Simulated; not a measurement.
# TaCo (Pm-3m): further runs

One crystal, TaCo, is run at these levels: PBEsol; tasks: relaxation of cell and atoms.

All numbers are computed with an electronic-structure code; they aren't measurements. Logs are shortened: lines on timing, memory, paths and dates and some standing lists are left out, and cuts for length are marked.

**1. The crystal as given**

The structure is cubic, space group Pm-3m (No. 221). The conventional cell has a = 3.068 Å, b = 3.068 Å, c = 3.068 Å, α = 90.00°, β = 90.00°, γ = 90.00°. Around Ta (site symmetry m-3m) lie 8 Co at 2.66 Å. Co (site symmetry m-3m) has 8 Ta at 2.66 Å as nearest neighbours.

The cell comes from a database or a generator and needn't be the stable form of this composition.

**2. Relaxation of cell and atoms, PBEsol, collinear spin, ferromagnetic start**

File input.yaml:

```yaml
crystal:
  lattice:
    - [3.068399, 0.0, 0.0]
    - [0.0, 3.068399, 0.0]
    - [0.0, 0.0, 3.068399]
  atoms:
    - { symbol: Ta, position: [0.0, 0.0, 0.0] }
    - { symbol: Co, position: [0.5, 0.5, 0.5], spin: 2.0 }
kpoints:
  mp_grid: { grid: [9, 9, 9] }
scf:
  occupations: { method: fermi_dirac, width: 0.05 }
hamiltonian:
  xc: pbesol
  pseudopotentials: { kind: all_electron, lapw: { basis_error: 0.001 } }
magnetization:
  spin_polarized: true
output:
  forces: true
  stress: true
relax:
  f_tol: 0.01
  max_steps: 60
  cell: {}
```

Potentials or basis: all-electron LAPW, scalar-relativistic.

On the command line:

```sh
$ dft run input.yaml --threads 2 --pin off --max-ram 6144MiB --backend cpu --events-out ev --progress --plain --runs-dir out
```

Output:

```text
Warning: RAYON_NUM_THREADS=2 ignored (pool sized by the plan → 2); use --threads N
The last accepted step is kept in <dir> (removed where the run ends without a failure and the disk answers)
LAPW: plane waves up to 9.045 Å⁻¹, error target 1.0e-3 eV per atom; small_component_spin mean_spin; Co in spheres of 1.239 Å, 17 of its electrons in bands, Dirac shells []; Ta in spheres of 1.339 Å, 43 of its electrons in bands, Dirac shells [] (how accurate: hamiltonian.pseudopotentials.lapw.basis_error, Limitations)
Engine: dft, x86_64-unknown-linux-gnu
Pseudopotentials: kind: all_electron
Pseudopotential: Ta, LAPW, valence charge 43, lapw/all_electron/scalar/gaussian/Ta, Koelling and Harmon's equation, gaussian nucleus
Pseudopotential: Co, LAPW, valence charge 17, lapw/all_electron/scalar/gaussian/Co, Koelling and Harmon's equation, gaussian nucleus
Functional definition: PBEsol
  exchange = pbesol_x
  correlation = pbesol_c
Crystal: 2 atoms, lattice volume = 28.889 Å³
Basis set: ecut = 311.69914730831346 eV, 365 PW (Γ), exchange–correlation at level 2
Bands: 38, of which v1, the nominal top of the filled ones, is band 30 counted from 1 (29 counted from 0)
Symmetry: 48 space group operations
Space group: Pm-3m (ITA 221), of the structure as read, at distance tolerance 3.1e-5 Å
Magnetic group: BNS 221.92 (UNI 1594), of the structure as read, at distance tolerance 3.1e-5 Å
k-points: 35 of 729
Non-local potential: Ta, projectors of the file, none
Non-local potential: Co, projectors of the file, none
Initial density: superposition of atomic densities (chi_scale 0.1, normalization cell)
Starting moments: Σ|m| = 2 μB on 1 of 2 sites
Initial wavefunctions: plane waves of lowest kinetic energy (no species holds an atomic orbital)
Functional: x = pbesol(κ = 0.804, μ = 0.12345679012345678), c = pbesol(β = 0.046)
iter 1 solved again at ethr=2.34e-3 eV; its pass at ethr=1.00e-1 eV (dr2=1.40e0 eV) is discarded
SCF iter   1: F=—  HF=-462328.434971 eV  |F-HF|=—  |Δ(HF+E_count)|=         —  Δρ=3.84e-2 (↑1.95e-2 ↓3.84e-2)  dr2=1.40e0  dr2_m=6.05e-2  M=1.569 μB ∫|m|=1.581 μB  β_m=0.30  ethr=2.34e-3  ⟨swp⟩=2.0  Hψ=16212  notcnv=0
Mixer restart at iter 1: flushing history
preconditioner: auto → Kerker (q_TF=auto, 3.082 Å⁻¹)  [metal: Δε(μ)=0.005 eV  Ē_g=20.816 eV  σ=0.050 eV  W_gap=0.03  n_scr=18 (ndim 8)  ℏωp=40.3 eV  f_vac=0.000  D(μ)=3.19/eV (n_scr^D=32)]
spin=Collinear: Kerker preconditioning applied to the charge; magnetization (m = ρ↑ − ρ↓) channel mixes plain (no charge-response kernel on spin).
SCF iter   2: F=—  HF=-462328.119701 eV  |F-HF|=—  |Δ(HF+E_count)|=   3.15e-1  Δρ=2.24e-2 (↑1.12e-2 ↓2.24e-2)  dr2=4.05e-1  dr2_m=2.51e-2  M=1.661 μB ∫|m|=1.675 μB  β_m=0.40  ethr=2.34e-3  ⟨swp⟩=2.0  Hψ=7982  notcnv=0
SCF iter   3: F=—  HF=-462328.043481 eV  |F-HF|=—  |Δ(HF+E_count)|=   7.62e-2  Δρ=1.78e-2 (↑7.24e-3 ↓1.78e-2)  dr2=3.14e-1  dr2_m=1.20e-2  M=1.640 μB ∫|m|=1.655 μB  β_m=0.40  ethr=6.75e-4  ⟨swp⟩=2.0  Hψ=8108  notcnv=0
iter 4 solved again at ethr=4.68e-5 eV; its pass at ethr=5.23e-4 eV (dr2=2.81e-2 eV) is discarded
SCF iter   4: F=—  HF=-462327.987649 eV  |F-HF|=—  |Δ(HF+E_count)|=   5.58e-2  Δρ=5.57e-3 (↑3.11e-3 ↓5.57e-3)  dr2=2.81e-2  dr2_m=1.53e-3  M=1.682 μB ∫|m|=1.700 μB  β_m=0.54  ethr=4.68e-5  ⟨swp⟩=2.0  Hψ=13005  notcnv=0
SCF iter   5: F=—  HF=-462328.005272 eV  |F-HF|=—  |Δ(HF+E_count)|=         —  Δρ=2.51e-3 (↑1.67e-3 ↓2.51e-3)  dr2=7.21e-3  dr2_m=2.19e-4  M=1.680 μB ∫|m|=1.697 μB  β_m=0.54  ethr=4.68e-5  ⟨swp⟩=2.0  Hψ=7645  notcnv=0
Mixer restart at iter 5: flushing history
the basis was enlarged: its passes take 677.0 KiB over the memory plan, 2 of 2 planned eigensolver slots
SCF iter   6: F=—  HF=-462328.005345 eV  |F-HF|=—  |Δ(HF+E_count)|=   7.32e-5  Δρ=2.85e-3 (↑1.67e-3 ↓2.85e-3)  dr2=1.14e-2  dr2_m=1.75e-4  M=1.676 μB ∫|m|=1.693 μB  β_m=0.51  ethr=1.20e-5  ⟨swp⟩=2.0  Hψ=7670  notcnv=0
SCF iter   7: F=—  HF=-462328.001871 eV  |F-HF|=—  |Δ(HF+E_count)|=   3.47e-3  Δρ=1.43e-3 (↑1.21e-3 ↓1.43e-3)  dr2=2.93e-3  dr2_m=4.51e-5  M=1.694 μB ∫|m|=1.711 μB  β_m=0.56  ethr=1.20e-5  ⟨swp⟩=2.0  Hψ=7458  notcnv=0
SCF iter   8: F=—  HF=-462328.003164 eV  |F-HF|=—  |Δ(HF+E_count)|=   1.29e-3  Δρ=1.41e-3 (↑1.04e-3 ↓1.41e-3)  dr2=3.47e-3  dr2_m=1.80e-5  M=1.694 μB ∫|m|=1.711 μB  β_m=0.46  ethr=4.89e-6  ⟨swp⟩=2.0  Hψ=7614  notcnv=0
SCF iter   9: F=—  HF=-462328.002228 eV  |F-HF|=—  |Δ(HF+E_count)|=   9.36e-4  Δρ=6.74e-4 (↑6.74e-4 ↓5.95e-4)  dr2=6.76e-4  dr2_m=1.96e-5  M=1.706 μB ∫|m|=1.722 μB  β_m=0.73  ethr=4.89e-6  ⟨swp⟩=2.0  Hψ=7460  notcnv=0
SCF iter  10: F=—  HF=-462328.002245 eV  |F-HF|=—  |Δ(HF+E_count)|=   1.70e-5  Δρ=1.63e-4 (↑1.43e-4 ↓1.63e-4)  dr2=2.38e-5  dr2_m=1.43e-6  M=1.712 μB ∫|m|=1.730 μB  β_m=0.68  ethr=1.13e-6  ⟨swp⟩=2.0  Hψ=7669  notcnv=0
SCF iter  11: F=—  HF=-462328.002234 eV  |F-HF|=—  |Δ(HF+E_count)|=   1.16e-5  Δρ=3.65e-5 (↑3.65e-5 ↓3.36e-5)  dr2=1.38e-6  dr2_m=7.10e-8  M=1.713 μB ∫|m|=1.731 μB  β_m=0.78  ethr=3.97e-8  ⟨swp⟩=2.0  Hψ=7668  notcnv=0
SCF iter  12: F=—  HF=-462328.002234 eV  |F-HF|=—  |Δ(HF+E_count)|=   1.14e-7  Δρ=1.12e-5 (↑1.12e-5 ↓9.92e-6)  dr2=1.17e-7  dr2_m=6.95e-9  M=1.713 μB ∫|m|=1.731 μB  β_m=0.89  ethr=2.31e-9  ⟨swp⟩=2.0  Hψ=7668  notcnv=0
[... 38 lines left out ...]
SCF iter   8: F=—  HF=-462328.017118 eV  |F-HF|=—  |Δ(HF+E_count)|=   3.96e-6  Δρ=2.65e-5 (↑5.88e-6 ↓2.65e-5)  dr2=2.82e-7  dr2_m=5.66e-8  M=1.625 μB ∫|m|=1.641 μB  β_m=0.90  ethr=3.73e-10  ⟨swp⟩=3.0  Hψ=8169  notcnv=0
SCF iter   9: F=—  HF=-462328.017120 eV  |F-HF|=—  |Δ(HF+E_count)|=   2.43e-6  Δρ=2.18e-6 (↑1.81e-6 ↓2.18e-6)  dr2=7.65e-11  dr2_m=1.02e-9  M=1.627 μB ∫|m|=1.643 μB  β_m=0.95  ethr=3.73e-10  ⟨swp⟩=3.0  Hψ=8202  notcnv=0
SCF iter  10: F=—  HF=-462328.017120 eV  |F-HF|=—  |Δ(HF+E_count)|=  8.15e-10  Δρ=9.24e-7 (↑9.24e-7 ↓1.39e-7)  dr2=4.20e-10  dr2_m=4.95e-11  M=1.627 μB ∫|m|=1.643 μB  β_m=0.97  ethr=9.39e-12 (applied; sched 1.00e-12)  ⟨swp⟩=2.5  Hψ=7756  notcnv=0
SCF iter  11: F=-462328.017120 eV  HF=-462328.017120 eV  |F-HF|=1.75e-9  |Δ(HF+E_count)|=   2.79e-9  Δρ=9.28e-7 (↑2.86e-7 ↓9.28e-7)  dr2=3.97e-10  dr2_m=6.45e-11  M=1.627 μB ∫|m|=1.643 μB  ethr=9.23e-12 (applied; sched 1.00e-12)  ⟨swp⟩=2.0  Hψ=7671  notcnv=0
SCF 3 converged in 11 iterations: F = -462328.017120 eV  dr2 = 3.97e-10
relax step   3: F+E_penalty+E_count = -462328.01711996 eV  Δ(F+E_penalty+E_count) = -7.318e-3 eV  max|allowed force component| = 1.315e-31 eV/Å  Δτ_max = 0.0000 Å  P = +0.093 GPa  Ω = 28.071 Å³  (11 SCF iters, accepted)
Crystal: 2 atoms, lattice volume = 28.083 Å³
Basis set: ecut = 317.63274952816766 eV, 365 PW (Γ), exchange–correlation at level 2
iter 1 solved again at ethr=1.47e-10 eV; its pass at ethr=1.00e-1 eV (dr2=8.85e-8 eV) is discarded
SCF iter   1: F=—  HF=-462328.017124 eV  |F-HF|=—  |Δ(HF+E_count)|=         —  Δρ=3.46e-5 (↑3.46e-5 ↓2.94e-5)  dr2=7.28e-8  dr2_m=2.52e-7  M=1.628 μB ∫|m|=1.644 μB  β_m=0.65  ethr=1.47e-10  ⟨swp⟩=5.0  Hψ=14710  notcnv=0
preconditioner: auto → none  [metal: Δε(μ)=0.022 eV  Ē_g=21.768 eV  σ=0.050 eV  W_gap=0.11  n_scr=6 (ndim 8)  ℏωp=40.9 eV  f_vac=0.000  D(μ)=2.17/eV (n_scr^D=26)]
SCF iter   2: F=—  HF=-462328.017123 eV  |F-HF|=—  |Δ(HF+E_count)|=   1.65e-7  Δρ=2.13e-5 (↑1.38e-5 ↓2.13e-5)  dr2=7.07e-8  dr2_m=7.37e-8  M=1.628 μB ∫|m|=1.644 μB  β_m=0.65  ethr=1.21e-10  ⟨swp⟩=3.0  Hψ=7897  notcnv=0
SCF iter   3: F=—  HF=-462328.017124 eV  |F-HF|=—  |Δ(HF+E_count)|=   3.35e-7  Δρ=1.75e-5 (↑1.75e-5 ↓7.93e-6)  dr2=1.81e-7  dr2_m=2.43e-8  M=1.628 μB ∫|m|=1.644 μB  β_m=0.54  ethr=1.18e-10  ⟨swp⟩=3.0  Hψ=8183  notcnv=0
iter 4 solved again at ethr=1.56e-12 eV; its pass at ethr=1.18e-10 eV (dr2=9.34e-10 eV) is discarded
SCF iter   4: F=—  HF=-462328.017124 eV  |F-HF|=—  |Δ(HF+E_count)|=   2.91e-7  Δρ=1.62e-6 (↑1.14e-6 ↓1.62e-6)  dr2=9.38e-10  dr2_m=2.98e-10  M=1.629 μB ∫|m|=1.645 μB  β_m=0.54  ethr=6.51e-12 (applied; sched 1.56e-12)  ⟨swp⟩=2.0  Hψ=13247  notcnv=0
SCF iter   5: F=—  HF=-462328.017124 eV  |F-HF|=—  |Δ(HF+E_count)|=   1.04e-8  Δρ=1.22e-6 (↑7.60e-7 ↓1.22e-6)  dr2=1.70e-10  dr2_m=2.21e-10  M=1.629 μB ∫|m|=1.645 μB  β_m=0.64  ethr=9.64e-12 (applied; sched 1.56e-12)  ⟨swp⟩=3.0  Hψ=7956  notcnv=0
SCF iter   6: F=—  HF=-462328.017124 eV  |F-HF|=—  |Δ(HF+E_count)|=   6.75e-9  Δρ=1.00e-6 (↑5.73e-7 ↓1.00e-6)  dr2=2.84e-10  dr2_m=1.32e-10  M=1.629 μB ∫|m|=1.645 μB  β_m=0.60  ethr=9.31e-12 (applied; sched 1.00e-12)  ⟨swp⟩=2.3  Hψ=7699  notcnv=0
SCF iter   7: F=-462328.017123 eV  HF=-462328.017124 eV  |F-HF|=3.99e-8  |Δ(HF+E_count)|=   7.04e-9  Δρ=4.02e-6 (↑1.34e-6 ↓4.02e-6)  dr2=1.18e-8  dr2_m=6.67e-10  M=1.629 μB ∫|m|=1.645 μB  ethr=9.23e-12 (applied; sched 1.00e-12)  ⟨swp⟩=2.0  Hψ=7671  notcnv=0
SCF 4 converged in 7 iterations: F = -462328.017123 eV  dr2 = 1.18e-8
relax step   4: F+E_penalty+E_count = -462328.01712349 eV  Δ(F+E_penalty+E_count) = -3.535e-6 eV  max|allowed force component| = 6.574e-31 eV/Å  Δτ_max = 0.0000 Å  P = -0.005 GPa  Ω = 28.083 Å³  (7 SCF iters, accepted)
iter 1 solved again at ethr=1.00e-12 eV; its pass at ethr=1.00e-1 eV (dr2=4.26e-10 eV) is discarded
SCF iter   1: F=—  HF=-462328.017123 eV  |F-HF|=—  |Δ(HF+E_count)|=         —  Δρ=2.88e-7 (↑5.43e-8 ↓2.88e-7)  dr2=4.31e-11  dr2_m=4.14e-12  M=1.629 μB ∫|m|=1.645 μB  β_m=0.65  ethr=1.34e-11 (applied; sched 1.00e-12)  ⟨swp⟩=3.8  Hψ=13874  notcnv=0  trunc=4  reapply=6
preconditioner: auto → none  [metal: Δε(μ)=0.021 eV  Ē_g=21.768 eV  σ=0.050 eV  W_gap=0.11  n_scr=6 (ndim 8)  ℏωp=40.9 eV  f_vac=0.000  D(μ)=2.16/eV (n_scr^D=26)]
SCF iter   2: F=—  HF=-462328.017123 eV  |F-HF|=—  |Δ(HF+E_count)|=   1.22e-9  Δρ=3.43e-7 (↑2.49e-7 ↓3.43e-7)  dr2=3.99e-12  dr2_m=2.22e-11  M=1.629 μB ∫|m|=1.645 μB  β_m=0.65  ethr=9.23e-12 (applied; sched 1.00e-12)  ⟨swp⟩=2.0  Hψ=7671  notcnv=0
SCF iter   3: F=-462328.017123 eV  HF=-462328.017123 eV  |F-HF|=1.14e-8  |Δ(HF+E_count)|=   1.05e-9  Δρ=2.25e-6 (↑7.08e-7 ↓2.25e-6)  dr2=3.47e-9  dr2_m=2.35e-10  M=1.629 μB ∫|m|=1.645 μB  ethr=9.23e-12 (applied; sched 1.00e-12)  ⟨swp⟩=2.0  Hψ=7671  notcnv=0
SCF 5 converged in 3 iterations: F = -462328.017123 eV  dr2 = 3.47e-9
relax step   5: F+E_penalty+E_count = -462328.01712334 eV  Δ(F+E_penalty+E_count) = +1.509e-7 eV  max|allowed force component| = 6.574e-31 eV/Å  Δτ_max = 0.0000 Å  P = -0.004 GPa  Ω = 28.083 Å³  stress off target by 4.48e-3 GPa  SCF on the basis re-selected at this cell (its energy is not comparable with the rows above)  (3 SCF iters)
basis re-selected at this cell: Δ(F+E_penalty+E_count) = +1.509e-7 eV, ΔP = +0.000 GPa vs the last step (what re-selecting the basis moved, after the strain that the cell walked since its last selection, with what the two solves' SCF thresholds leave and, on support functions, any second-order correction that the steps lacked; it is no measure of the basis error at this ecutwfc). This SCF's stress stands 4.48e-3 GPa from its target on what of the cell is left free (relax.cell.stress_tol is 5.00e-2 GPa) and its largest allowed force component is 6.57e-31 eV/Å (relax.f_tol is 1.00e-2 eV/Å): within both
SCF converged after 3 iterations
Magnetization: 1.6288 μB (30.8144 up, 29.1856 down)
Absolute magnetization: 1.6449 μB (∫|ρ↑−ρ↓|)
Spin contamination: 0.0364 ħ² per cell (⟨S²⟩ above its minimum at these occupations)
Per-site moments (μB) at R_I (Å): [(0.22893059157662066, 1.3264001002758947), (1.3476655410269007, 1.2270028869764145)]
Free energy (F): -462328.017123 eV
Harris-Foulkes:  -462328.017123 eV  (|F-HF|=1.14e-8)
Internal energy: -462327.999246 eV  (E = F + TS)
E sigma→0 (E₀):  -462328.008185 eV
Entropy (-TS):   -0.017878 eV (-8.939 meV/atom)
Fermi energy:    23.865012 eV
--- Per-component energies (eV) ---
  E_band       = -4305.289082
  E_kinetic    = 512197.544447
  E_xc         = -10087.750503
  E_electrostatic = -964437.793190  (all electrons and nuclei)
  E_smearing   = -0.017878  (= −TS)
  E_closure    = 0.000000  (closes the sum)
  E_atoms      = -462308.348871  (free atoms, spherical and without spin; not in F)
  Σ components = -462328.017123   (vs F -462328.017123, Δ=0.00e0)
  Basis errors (estimates in eV, not in F): energy 3.0e-4 per atom: plane waves 2.5e-4 (1.4e-4 summed), levels above the bands 1.7e-104, relativity 4.2e-8, radial functions 4.5e-5, core shells 1.5e-7; eigenvalues (radial functions only) 1.6e-6; not estimated: angular momenta, meshes, grids; target (lapw.basis_error) 1.0e-3; muffin-tin radii Co 1.227 Å, Ta 1.326 Å
--- Forces (eV/Å), atoms counted from 1 ---
  atom   1  Ta    -0.00000000     0.00000000    -0.00000000
  atom   2  Co     0.00000000     0.00000000     0.00000000
  max |Σ_I F_I| component: 2.63e-31 eV/Å
--- Stress (GPa, compression-positive) ---
       -0.004480      -0.000000      -0.000000
       -0.000000      -0.004480      -0.000000
       -0.000000      -0.000000      -0.004480
  P = ⅓ Tr σ = -0.0045 GPa (-0.045 kbar)
--- Relaxed structure (4 steps of the walk, 4 accepted, 1 SCFs on fresh bases) ---
  F+E_penalty+E_count = -462328.01712334 eV   max|allowed force component| = 6.574e-31 eV/Å   (the final SCF, on the basis selected at the relaxed cell)
  cell:  # Å, volume = 28.0835 Å³
    - [3.039603967025, -6.01853107621011e-34, -4.33334237487128e-34]
    - [-5.376554428081033e-34, 3.039603967025, 0.0]
    - [-5.296307347064899e-34, 0.0, 3.039603967025]
  atoms:
    - { symbol: Ta, position: [7.845825886671875e-36, -2.6944840517433332e-49, 5.574794589813793e-50] }
    - { symbol: Co, position: [0.5, 0.5, 0.5] }
```

Wall time 24 s (2 threads of AMD EPYC 9R45 (Zen 5), shared host); peak memory 0.56 GiB.

Results:

- Free energy: -462328.0171 eV
- Relaxed volume: 14.04 Å³/atom
- Relaxed cell: a = 3.040 Å, b = 3.040 Å, c = 3.040 Å, α = 90.00°, β = 90.00°, γ = 90.00°
- Space group after relaxing (to 0.05 Å): Pm-3m (No. 221)
- Energy gained by relaxing: 7.4 meV/atom
- Ionic steps: 5
- Pressure after relaxing: 0.0 GPa
- Net moment: 1.63 μB per cell
- Absolute moment: 1.64 μB per cell
- Site moments: Ta +0.23; Co +1.35 μB

Step by step:
| step | energy change (eV) | largest force (eV/Å) | volume (Å³) |
| --- | --- | --- | --- |
| 1 | 0.0000 | 0.0000 | 28.89 |
| 2 | -0.0076 | 0.0000 | 27.52 |
| 3 | -0.0149 | 0.0000 | 28.07 |
| 4 | -0.0149 | 0.0000 | 28.08 |
| 5 | -0.0149 | 0.0000 | 28.08 |

Final structure:
```
Ta Co
1.0
     3.03960    0.00000    0.00000
     0.00000    3.03960    0.00000
     0.00000    0.00000    3.03960
Ta Co
1 1
Direct
  0.00000 0.00000 0.00000
  0.50000 0.50000 0.50000
```

The run has no spin-orbit coupling, so splittings on Ta are missing.

**3. Relaxation of cell and atoms, PBEsol, collinear spin, ferromagnetic start, target pressure 5 GPa, at which the enthalpy is minimised**

input.yaml: that of step 2 with these lines changed.

```diff
@@ -23,2 +23,2 @@
   max_steps: 60
-  cell: {}
+  cell: { p_target: 5 }
```

Potentials or basis: all-electron LAPW, scalar-relativistic.

On the command line:

```sh
$ dft run input.yaml --threads 2 --pin off --max-ram 6144MiB --backend cpu --events-out ev --progress --plain --runs-dir out
```

It took 34 s on 2 threads of AMD EPYC 9R45 (Zen 5), shared host; peak memory 0.57 GiB.

The run converged. Its results:

```
Free energy                                            : -462328.0063 eV
Relaxed volume                                         : 13.70 Å³/atom
Relaxed cell                                           : a = 3.015 Å, b = 3.015 Å, c = 3.015 Å, α = 90.00°, β = 90.00°, γ = 90.00°
Space group after relaxing (to 0.05 Å)                 : Pm-3m (No. 221)
Energy change on relaxing (the enthalpy is what falls) : -2.0 meV/atom
Ionic steps                                            : 6
Pressure after relaxing                                : 5.0 GPa
Net moment                                             : 1.42 μB per cell
Absolute moment                                        : 1.43 μB per cell
Site moments                                           : Ta +0.20; Co +1.18 μB
```

The path:
| step | energy change (eV) | largest force (eV/Å) | volume (Å³) |
| --- | --- | --- | --- |
| 1 | 0.0000 | 0.0000 | 28.89 |
| 2 | 0.0553 | 0.0000 | 26.38 |
| 3 | -0.0066 | 0.0000 | 27.48 |
| 4 | -0.0044 | 0.0000 | 27.41 |
| 5 | -0.0040 | 0.0000 | 27.40 |
| 6 | -0.0040 | 0.0000 | 27.40 |

Final structure:
```
Ta Co
1.0
     3.01458    0.00000    0.00000
     0.00000    3.01458    0.00000
     0.00000    0.00000    3.01458
Ta Co
1 1
Direct
  0.00000 0.00000 0.00000
  0.50000 0.50000 0.50000
```

**4. Relaxation of cell and atoms, PBEsol, collinear spin, ferromagnetic start, target pressure 10 GPa, at which the enthalpy is minimised**

input.yaml: that of step 3 with these lines changed.

```diff
@@ -23,2 +23,2 @@
   max_steps: 60
-  cell: { p_target: 5 }
+  cell: { p_target: 10 }
```

On the command line:

```sh
$ dft run input.yaml --threads 2 --pin off --max-ram 6144MiB --backend cpu --events-out ev --progress --plain --runs-dir out
```

It took 38 s on 2 threads of AMD EPYC 9R45 (Zen 5), shared host; peak memory 0.56 GiB.

The run converged. Its results:

| Property | Result |
| --- | --- |
| Free energy | -462327.9633 eV |
| Relaxed volume | 13.29 Å³/atom |
| Relaxed cell | a = 2.984 Å, b = 2.984 Å, c = 2.984 Å, α = 90.00°, β = 90.00°, γ = 90.00° |
| Space group after relaxing (to 0.05 Å) | Pm-3m (No. 221) |
| Energy change on relaxing (the enthalpy is what falls) | +19.5 meV/atom |
| Ionic steps | 6 |
| Pressure after relaxing | 10.0 GPa |
| Net moment | 0.00 μB per cell |
| Absolute moment | 0.00 μB per cell |

The path:
| step | energy change (eV) | largest force (eV/Å) | volume (Å³) |
| --- | --- | --- | --- |
| 1 | 0.0000 | 0.0000 | 28.89 |
| 2 | 0.1809 | 0.0000 | 25.28 |
| 3 | 0.0197 | 0.0000 | 26.96 |
| 4 | 0.0372 | 0.0000 | 26.60 |
| 5 | 0.0389 | 0.0000 | 26.57 |
| 6 | 0.0389 | 0.0000 | 26.57 |

Final structure:
```
Ta Co
1.0
     2.98410    0.00000    0.00000
     0.00000    2.98410    0.00000
     0.00000    0.00000    2.98410
Ta Co
1 1
Direct
  0.00000 0.00000 0.00000
  0.50000 0.50000 0.50000
```

Caveat: the magnetic or orbital state may not be the lowest; the starting moments collapsed, and a magnetic state may lie lower; the starting moments weren't kept. The run has no spin-orbit coupling, so splittings on Ta are missing.
